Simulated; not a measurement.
# Cs2KMnF6: one candidate structure, part 2 of 2

Where does Cs2KMnF6 go from the start given, structure reported for this formula (I4/mmm, No. 139)?

DFT PBE, scalar-relativistic, plane waves, PAW.

### 4 Relaxing cell and atoms

Contents of input.yaml:

```yaml
crystal:
  lattice:
    - [-3.1964640926, 3.1964640926, 4.7710220174]
    - [3.1964640926, -3.1964640926, 4.7710220174]
    - [3.1964640926, 3.1964640926, -4.7710220174]
  atoms:
    - { symbol: K, position: [0.5, 0.5, 0.0] }
    - { symbol: Cs, position: [0.25, 0.75, 0.5] }
    - { symbol: Cs, position: [0.75, 0.25, 0.5] }
    - { symbol: Mn, position: [0.0, 0.0, 0.0], spin: 3.51 }
    - { symbol: F, position: [0.2267677467, 0.2267677467, 0.0] }
    - { symbol: F, position: [0.7732322533, 0.7732322533, 0.0] }
    - { symbol: F, position: [0.2084783001, 0.2084783001, 0.4169566002] }
    - { symbol: F, position: [0.2084783001, 0.7915216999, 0.0] }
    - { symbol: F, position: [0.7915216999, 0.7915216999, 0.5830433998] }
    - { symbol: F, position: [0.7915216999, 0.2084783001, 0.0] }
basis:
  ecutwfc: 420
kpoints:
  mp_grid: { grid: [6, 6, 6] }
hamiltonian:
  xc: pbe
scf:
  occupations: { method: gaussian, width: 0.02 }
output:
  forces: true
  stress: true
  eigenvalues: true
  populations: true
magnetization:
  spin_polarized: true
relax:
  adjacent_minimum: "off"
  f_tol: 0.01
  max_steps: 80
  cell: { stress_tol: 0.05 }
```

Launch:

```sh
$ dft run input.yaml --threads 1 --pin off --max-ram 2560MiB --backend cpu --events-out ev --progress --plain --runs-dir out
```

The program printed:

```text
Warning: RAYON_NUM_THREADS=1 ignored (pool sized by the plan → 1); use --threads N
Engine: dft, x86_64-unknown-linux-gnu
Pseudopotentials: kind: paw
Pseudopotential: K, paw, valence charge 9, recommended cutoff 420 eV (normal), K.paw
Pseudopotential: Cs, paw, valence charge 9, recommended cutoff 420 eV (normal), Cs.paw
Pseudopotential: Mn, paw, valence charge 15, recommended cutoff 420 eV (normal), Mn.paw
Pseudopotential: F, paw, valence charge 7, recommended cutoff 420 eV (normal), F.paw
Functional definition: PBE
  parameter kappa = 0.804
  parameter beta = 0.06672455060314922
  exchange = pbe_x(kappa = kappa, mu = beta*pi^2/3)
  correlation = pbe_c(beta = beta)
Crystal: 10 atoms, lattice volume = 194.989 Å³
Basis set: ecut = 420 eV, 3807 PW (Γ), exchange–correlation on 90×90×90 points (8 copies of the dense FFT grid, shifted against one another)
Bands: 54, of which v1, the nominal top of the filled ones, is band 42 counted from 1 (41 counted from 0)
Symmetry: 16 space group operations
Space group: I4/mmm (ITA 139), of the structure as read, at distance tolerance 5.8e-5 Å
Magnetic group: BNS 139.531 (UNI 1191), of the structure as read, at distance tolerance 5.8e-5 Å
k-points: 30 of 216
Non-local potential: K, projectors of the file, l = 0: 3, l = 1: 2, l = 2: 2
Non-local potential: Cs, projectors of the file, l = 0: 3, l = 1: 2, l = 2: 2, l = 3: 2
Non-local potential: Mn, projectors of the file, l = 0: 3, l = 1: 2, l = 2: 3, l = 3: 1
Non-local potential: F, projectors of the file, l = 0: 2, l = 1: 2, l = 2: 1
PAW form: soft (Blöchl's): semilocal exchange-correlation on the pseudo side does not see the compensation charge
PAW one-centre angular grid: K, 110 points (default); XC on 64 Gauss nodes
PAW one-centre angular grid: Cs, 194 points (default); XC on 64 Gauss nodes
PAW one-centre angular grid: Mn, 590 points (default); XC on 64 Gauss nodes
PAW one-centre angular grid: F, 110 points (default); XC on 64 Gauss nodes
Initial density: superposition of atomic densities (chi_scale 0.1, normalization cell, long waves kept (reshape's long-wave potential 0.01 eV rms))
Starting moments: Σ|m| = 3.51 μB on 1 of 10 sites
Initial wavefunctions: pseudopotential atomic-orbital guess
Functional: x = pbe(κ = 0.804, μ = 0.2195149727645171), c = pbe(β = 0.06672455060314922)
SCF iter   1: F=—  HF=-21650.316113 eV  |F-HF|=—  |Δ(HF+E_count)|=         —  Δρ=1.01e-1 (↑1.01e-1 ↓9.11e-2)  dr2=5.96e1  dr2_m=7.09e-1  M=4.000 μB ∫|m|=4.139 μB  β_m=0.30  ethr=3.10e-3  ⟨swp⟩=8.1  Hψ=14339  notcnv=0  defer=12
Mixer restart at iter 1: flushing history
preconditioner: auto → Resta (q_TF=auto, 2.371 Å⁻¹)  ε∞=4.5  [insulator: Δε(μ)=0.536 eV  Ē_g=11.950 eV  σ=0.020 eV  W_gap=1.00  n_scr=58 (ndim 8)  ℏωp=22.2 eV  f_vac=0.000  D(μ)=0.00/eV (n_scr^D=0)  ε∞_Penn≈4.5]
spin=Collinear: Resta preconditioning applied to the charge; magnetization (m = ρ↑ − ρ↓) channel mixes plain (no charge-response kernel on spin).
SCF iter   2: F=—  HF=-21640.648141 eV  |F-HF|=—  |Δ(HF+E_count)|=    9.67e0  Δρ=2.96e-2 (↑2.96e-2 ↓2.03e-2)  dr2=4.69e0  dr2_m=4.42e-1  M=4.000 μB ∫|m|=4.080 μB  β_m=0.33  ethr=3.10e-3  ⟨swp⟩=4.0  Hψ=8560  notcnv=0  defer=343
SCF iter   3: F=—  HF=-21639.590025 eV  |F-HF|=—  |Δ(HF+E_count)|=    1.06e0  Δρ=1.83e-2 (↑1.83e-2 ↓1.29e-2)  dr2=1.84e0  dr2_m=1.94e-1  M=4.000 μB ∫|m|=4.087 μB  β_m=0.63  ethr=3.10e-3  ⟨swp⟩=2.6  Hψ=6102  notcnv=0  defer=356
SCF iter   4: F=—  HF=-21638.953443 eV  |F-HF|=—  |Δ(HF+E_count)|=   6.37e-1  Δρ=5.22e-3 (↑5.22e-3 ↓4.96e-3)  dr2=2.07e-1  dr2_m=6.43e-4  M=4.000 μB ∫|m|=4.109 μB  β_m=0.63  ethr=2.19e-3  ⟨swp⟩=3.3  Hψ=6981  notcnv=0  defer=355
SCF iter   5: F=—  HF=-21638.924193 eV  |F-HF|=—  |Δ(HF+E_count)|=         —  Δρ=2.08e-3 (↑2.01e-3 ↓2.08e-3)  dr2=3.25e-2  dr2_m=3.76e-4  M=4.000 μB ∫|m|=4.119 μB  β_m=0.63  ethr=2.46e-4  ⟨swp⟩=3.0  Hψ=6669  notcnv=0  defer=357
Mixer restart at iter 5: flushing history
SCF iter   6: F=—  HF=-21638.925116 eV  |F-HF|=—  |Δ(HF+E_count)|=   9.23e-4  Δρ=1.16e-3 (↑1.16e-3 ↓1.14e-3)  dr2=8.90e-3  dr2_m=1.33e-4  M=4.000 μB ∫|m|=4.120 μB  β_m=0.72  ethr=3.87e-5  ⟨swp⟩=2.6  Hψ=5897  notcnv=0  defer=358
SCF iter   7: F=—  HF=-21638.927255 eV  |F-HF|=—  |Δ(HF+E_count)|=   2.14e-3  Δρ=6.94e-4 (↑6.94e-4 ↓6.32e-4)  dr2=3.45e-3  dr2_m=8.86e-6  M=4.000 μB ∫|m|=4.120 μB  β_m=0.78  ethr=1.06e-5  ⟨swp⟩=2.0  Hψ=5583  notcnv=0  defer=358
SCF iter   8: F=—  HF=-21638.928036 eV  |F-HF|=—  |Δ(HF+E_count)|=   7.81e-4  Δρ=2.00e-4 (↑1.40e-4 ↓2.00e-4)  dr2=2.94e-4  dr2_m=3.92e-6  M=4.000 μB ∫|m|=4.121 μB  β_m=0.89  ethr=4.10e-6  ⟨swp⟩=2.0  Hψ=5421  notcnv=0  defer=358
SCF iter   9: F=—  HF=-21638.928129 eV  |F-HF|=—  |Δ(HF+E_count)|=   9.32e-5  Δρ=2.40e-4 (↑2.40e-4 ↓1.42e-4)  dr2=1.77e-4  dr2_m=6.22e-6  M=4.000 μB ∫|m|=4.121 μB  β_m=0.68  ethr=3.51e-7  ⟨swp⟩=2.0  Hψ=6008  notcnv=0  defer=358
SCF iter  10: F=—  HF=-21638.928090 eV  |F-HF|=—  |Δ(HF+E_count)|=   3.93e-5  Δρ=4.06e-5 (↑4.06e-5 ↓2.86e-5)  dr2=8.69e-6  dr2_m=1.45e-7  M=4.000 μB ∫|m|=4.121 μB  β_m=0.84  ethr=2.11e-7  ⟨swp⟩=2.0  Hψ=5940  notcnv=0  defer=358
SCF iter  11: F=—  HF=-21638.928051 eV  |F-HF|=—  |Δ(HF+E_count)|=   3.90e-5  Δρ=2.61e-5 (↑2.43e-5 ↓2.61e-5)  dr2=3.74e-6  dr2_m=1.45e-8  M=4.000 μB ∫|m|=4.121 μB  β_m=0.78  ethr=1.03e-8  ⟨swp⟩=2.0  Hψ=5700  notcnv=0  defer=358
SCF iter  12: F=—  HF=-21638.928051 eV  |F-HF|=—  |Δ(HF+E_count)|=   1.22e-8  Δρ=7.95e-6 (↑7.95e-6 ↓6.60e-6)  dr2=4.31e-7  dr2_m=3.45e-9  M=4.000 μB ∫|m|=4.121 μB  β_m=0.86  ethr=4.46e-9  ⟨swp⟩=2.0  Hψ=5373  notcnv=0  defer=358
SCF iter  13: F=—  HF=-21638.928051 eV  |F-HF|=—  |Δ(HF+E_count)|=   1.98e-7  Δρ=3.59e-6 (↑3.59e-6 ↓2.94e-6)  dr2=7.69e-8  dr2_m=6.25e-10  M=4.000 μB ∫|m|=4.121 μB  β_m=0.93  ethr=5.13e-10  ⟨swp⟩=2.0  Hψ=4544  notcnv=0  defer=358
SCF iter  14: F=-21638.928051 eV  HF=-21638.928051 eV  |F-HF|=3.93e-10  |Δ(HF+E_count)|=   1.61e-8  Δρ=3.10e-7 (↑2.72e-7 ↓3.10e-7)  dr2=8.03e-10  dr2_m=3.72e-12  M=4.000 μB ∫|m|=4.121 μB  ethr=9.15e-11  ⟨swp⟩=11.3  Hψ=16875  notcnv=0
SCF 1 converged in 14 iterations: F = -21638.928051 eV  dr2 = 8.03e-10
relax step   1: F+E_penalty+E_count = -21638.92805124 eV  Δ(F+E_penalty+E_count) = +0.000e0 eV  max|allowed force component| = 4.021e-4 eV/Å  Δτ_max = 0.0000 Å  P = +0.064 GPa  Ω = 194.989 Å³  (14 SCF iters, dr2 threshold 1.00e-7 eV, accepted)
[... 15 lines left out ...]
relax step   2: F+E_penalty+E_count = -21638.92717810 eV  Δ(F+E_penalty+E_count) = +8.731e-4 eV  max|allowed force component| = 7.295e-3 eV/Å  Δτ_max = 0.0020 Å  P = -0.006 GPa  Ω = 195.411 Å³  energy of the carried Pulay correction = -9.581e-4 eV  (6 SCF iters, dr2 threshold 2.75e-8 eV, accepted)
[... 12 lines left out ...]
relax step   3: F+E_penalty+E_count = -21638.92802826 eV  Δ(F+E_penalty+E_count) = -8.502e-4 eV  max|allowed force component| = 7.320e-3 eV/Å  Δτ_max = 0.0000 Å  P = +0.004 GPa  Ω = 195.411 Å³  stress off target by 2.91e-2 GPa  SCF on the basis re-selected at this cell (its energy is not comparable with the rows above)  (7 SCF iters)
basis re-selected at this cell: Δ(F+E_penalty+E_count) = -8.502e-4 eV, ΔP = +0.011 GPa vs the last step (what re-selecting the basis moved, of the pressure what is left beyond the Pulay correction that the steps carried, after the strain that the cell walked since its last selection, with what the two solves' SCF thresholds leave and, on support functions, any second-order correction that the steps lacked; it is no measure of the basis error at this ecutwfc). This SCF's stress stands 2.91e-2 GPa from its target on what of the cell is left free (relax.cell.stress_tol is 5.00e-2 GPa) and its largest allowed force component is 7.32e-3 eV/Å (relax.f_tol is 1.00e-2 eV/Å): within both
SCF converged after 7 iterations
Magnetization: 4.0000 μB (44.0000 up, 40.0000 down)
Absolute magnetization: 4.1296 μB (∫|ρ↑−ρ↓|, with the PAW one-centre terms)
Spin contamination: 0.0215 ħ² per cell (⟨S²⟩ above its minimum at these occupations)
Per-site moments (μB) at R_I (Å): [(0.0016665441933847171, 1.0775967417527557), (0.0007645862651356718, 1.3223869063570148), (0.0007645862651356279, 1.3223869063570148), (3.1951135367831958, 0.7775294236254537), (0.06874138225375506, 0.8928603464070752), (0.06874138225375515, 0.8928603464070756), (0.02483180313716138, 0.7775294236254541), (0.024831803137161882, 0.7775294236254539), (0.024831803137161396, 0.7775294236254537), (0.02483180313716197, 0.7775294236254539)]
Free energy (F): -21638.928028 eV
Harris-Foulkes:  -21638.928028 eV  (|F-HF|=1.82e-11)
Internal energy: -21638.928028 eV  (E = F + TS)
E sigma→0 (E₀):  -21638.928028 eV
Fermi energy:    5.404267 eV
--- Per-component energies (eV) ---
  E_band       = -754.440828
  E_kinetic    = 2074.791112
  E_local      = -8658.751446  (includes V_loc(G=0)·N_el)
  E_nonlocal   = 758.139242
  E_hartree    = 3505.854509
  E_xc         = -1077.258820
  E_vxc        = -1177.914362  (∫ρ·V_xc dr)
  E_paw        = -13417.473275  (= ΣΔE_a)
  E_vpaw       = -762.426595  (= ΣTr[D̂ρ^β])
  E_aug_tail   = 0.012403  (compensation charges beyond the density's cutoff)
  E_ewald      = -4824.241754
  E_smearing   = -0.000000  (= −TS)
  E_closure    = 0.000000  (closes the sum)
  Σ components = -21638.928028   (vs F -21638.928028, Δ=0.00e0)
--- Forces (eV/Å), atoms counted from 1 ---
  atom   1  K      0.00000000     0.00000000    -0.00000000
  atom   2  Cs     0.00000000    -0.00000000     0.00000000
  atom   3  Cs     0.00000000    -0.00000000     0.00000000
  atom   4  Mn    -0.00000000     0.00000000     0.00000000
  atom   5  F      0.00000000    -0.00000000     0.00731963
  atom   6  F      0.00000000     0.00000000    -0.00731963
  atom   7  F      0.00190250     0.00190250     0.00000000
  atom   8  F     -0.00190250     0.00190250    -0.00000000
  atom   9  F     -0.00190250    -0.00190250     0.00000000
  atom  10  F      0.00190250    -0.00190250    -0.00000000
  max |Σ_I F_I| component: 1.73e-18 eV/Å
--- Stress (GPa, compression-positive) ---
       -0.008071      -0.000000       0.000000
       -0.000000      -0.008071       0.000000
       -0.000000       0.000000       0.029130
  P = ⅓ Tr σ = 0.0043 GPa (0.043 kbar)
--- Band table (eV; the first three rows and the last of 60) ---
  k-point 0 ↑: bands = ["-76.8165", "-45.6722", "-45.6722", "-45.2121", "-23.8763", "-18.1467", "-17.8004", "-17.8004", "-17.7938", "-16.5547", "-16.5078", "-15.4733", "-15.4535", "-7.4390", "-7.4390", "-7.3552", "-2.8060", "-2.7770", "-2.7770", "-2.4860", "-2.3204", "-2.3204", "-1.2088", "-1.1278", "-0.2587", "0.1899", "0.1899", "0.3857", "0.3857", "0.5013", "0.6557", "1.1145", "1.2331", "1.2331", "1.6659", "1.9775", "2.2522", "2.2522", "2.3448", "2.3448", "3.2577", "3.4838", "3.4838", "4.9478", "5.8709", "8.7988", "10.2018", "10.3352", "10.8618", "10.8618", "11.0782", "12.0554", "12.0554", "12.2378"]
[... 3 lines left out ...]
--- Relaxed structure (2 steps of the walk, 2 accepted, 1 SCFs on fresh bases) ---
  F+E_penalty+E_count = -21638.92802826 eV   max|allowed force component| = 7.320e-3 eV/Å   (the final SCF, on the basis selected at the relaxed cell)
  cell:  # Å, volume = 195.4106 Å³
    - [-3.19795641464612, 3.19795641464612, 4.776865668266257]
    - [3.19795641464612, -3.19795641464612, 4.776865668266257]
    - [3.19795641464612, 3.19795641464612, -4.776865668266257]
  atoms:
    - { symbol: K, position: [0.5, 0.5, -3.391879717953077e-21] }
    - { symbol: Cs, position: [0.24999999999999997, 0.7500000000000001, 0.5000000000000001] }
    - { symbol: Cs, position: [0.7500000000000001, 0.24999999999999997, 0.5000000000000001] }
    - { symbol: Mn, position: [-5.57853342771966e-36, -3.391879717953026e-21, -3.391879717953034e-21] }
    - { symbol: F, position: [0.22656173325776377, 0.22656173325776377, -3.391879717953036e-21] }
    - { symbol: F, position: [0.7734382667422361, 0.7734382667422361, -3.3918797179530926e-21] }
    - { symbol: F, position: [0.2083892664966985, 0.2083892664966985, 0.416778532993397] }
    - { symbol: F, position: [0.20838926649669848, 0.7916107335033016, 0.0] }
    - { symbol: F, position: [0.7916107335033016, 0.7916107335033016, 0.5832214670066032] }
    - { symbol: F, position: [0.7916107335033016, 0.20838926649669848, 0.0] }
--- Löwdin populations: 10 sites ---
  site symbol       q [e]    m [muB]
     0      K      8.2068     0.0016
     1     Cs      8.0888     0.0024
     2     Cs      8.0888     0.0024
     3     Mn     13.4407     3.6531
     4      F      7.7246     0.0803
     5      F      7.7246     0.0803
     6      F      7.5974     0.0374
     7      F      7.5974     0.0374
     8      F      7.5974     0.0374
     9      F      7.5974     0.0374
  spilling = 0.004000 (of n_electrons = 84.000000)
```

Run time: 1.7 min. Hardware: 1 thread of Oxide Virtual Turin-like (Zen 5), shared host; peak memory 0.85 GiB.

The steps of the relaxation:

| step | E - E(step 1) (eV/cell) | largest force component (eV/Å) | pressure (GPa) | volume (Å³) |
| --- | --- | --- | --- | --- |
| 1 | 0.0000 | 0.0004 | 0.06 | 194.99 |
| 2 | 0.0009 | 0.0073 | -0.01 | 195.41 |
| 3 | 0.0000 | 0.0073 | 0.00 | 195.41 |

Step 1 is the start. Step 3 repeats the geometry before it on a plane-wave basis chosen anew for that cell, so its energy need not be comparable with the rows above.

Lengths and angles in the start's conventional setting:

|  | before | after | change |
| --- | --- | --- | --- |
| a (Å) | 6.393 | 6.396 | 0.0 % |
| b (Å) | 6.393 | 6.396 | 0.0 % |
| c (Å) | 9.542 | 9.554 | +0.1 % |
| volume (Å³/atom) | 19.50 | 19.54 | +0.2 % |
| shortest distance (Å) | 1.885 | 1.885 | 0.0 % |
| space group (0.01 Å) | I4/mmm | I4/mmm | same |

Forces and stress were held to the start's 16 operations: a distortion of lower symmetry was not tested.

Per atom:

| atom | moment in the atom's sphere (μB) | Löwdin electrons |
| --- | --- | --- |
| K1 | 0.00 | 8.21 |
| Cs2 | 0.00 | 8.09 |
| Cs3 | 0.00 | 8.09 |
| Mn4 | 3.20 | 13.44 |
| F5 | 0.07 | 7.72 |
| F6 | 0.07 | 7.72 |
| F7 | 0.02 | 7.60 |
| F8 | 0.02 | 7.60 |
| F9 | 0.02 | 7.60 |
| F10 | 0.02 | 7.60 |

The Löwdin counts miss 0.34 of the 84 electrons, which the atomic orbitals do not span, so they are no charges.

### 5 Results

This closing draws on all 2 parts. Changes of volume or cell count from the first structure of part 1.

Formation energies count from the elements, computed with the same settings in runs not shown here.

| quantity | value |
| --- | --- |
| cell (conventional) | a = 6.396 Å, b = 6.396 Å, c = 9.554 Å, α = 90.00°, β = 90.00°, γ = 90.00° |
| space group | I4/mmm (No. 139) |
| volume | 19.54 Å³/atom |
| gap on the mesh | 0.77 eV |
| formation energy from the elements | -2.720 eV/atom |
| largest moment | 3.20 μB |

What this shows: The space group stayed I4/mmm, and from the first guess the volume went from 16.85 to 19.54 Å³/atom. With -2.72 eV/atom it lies under the elements, which doesn't yet make it stable against other compounds of them.

These are semilocal Kohn-Sham gaps, which aren't the measured quantity. Such gaps usually fall short of the measured ones.
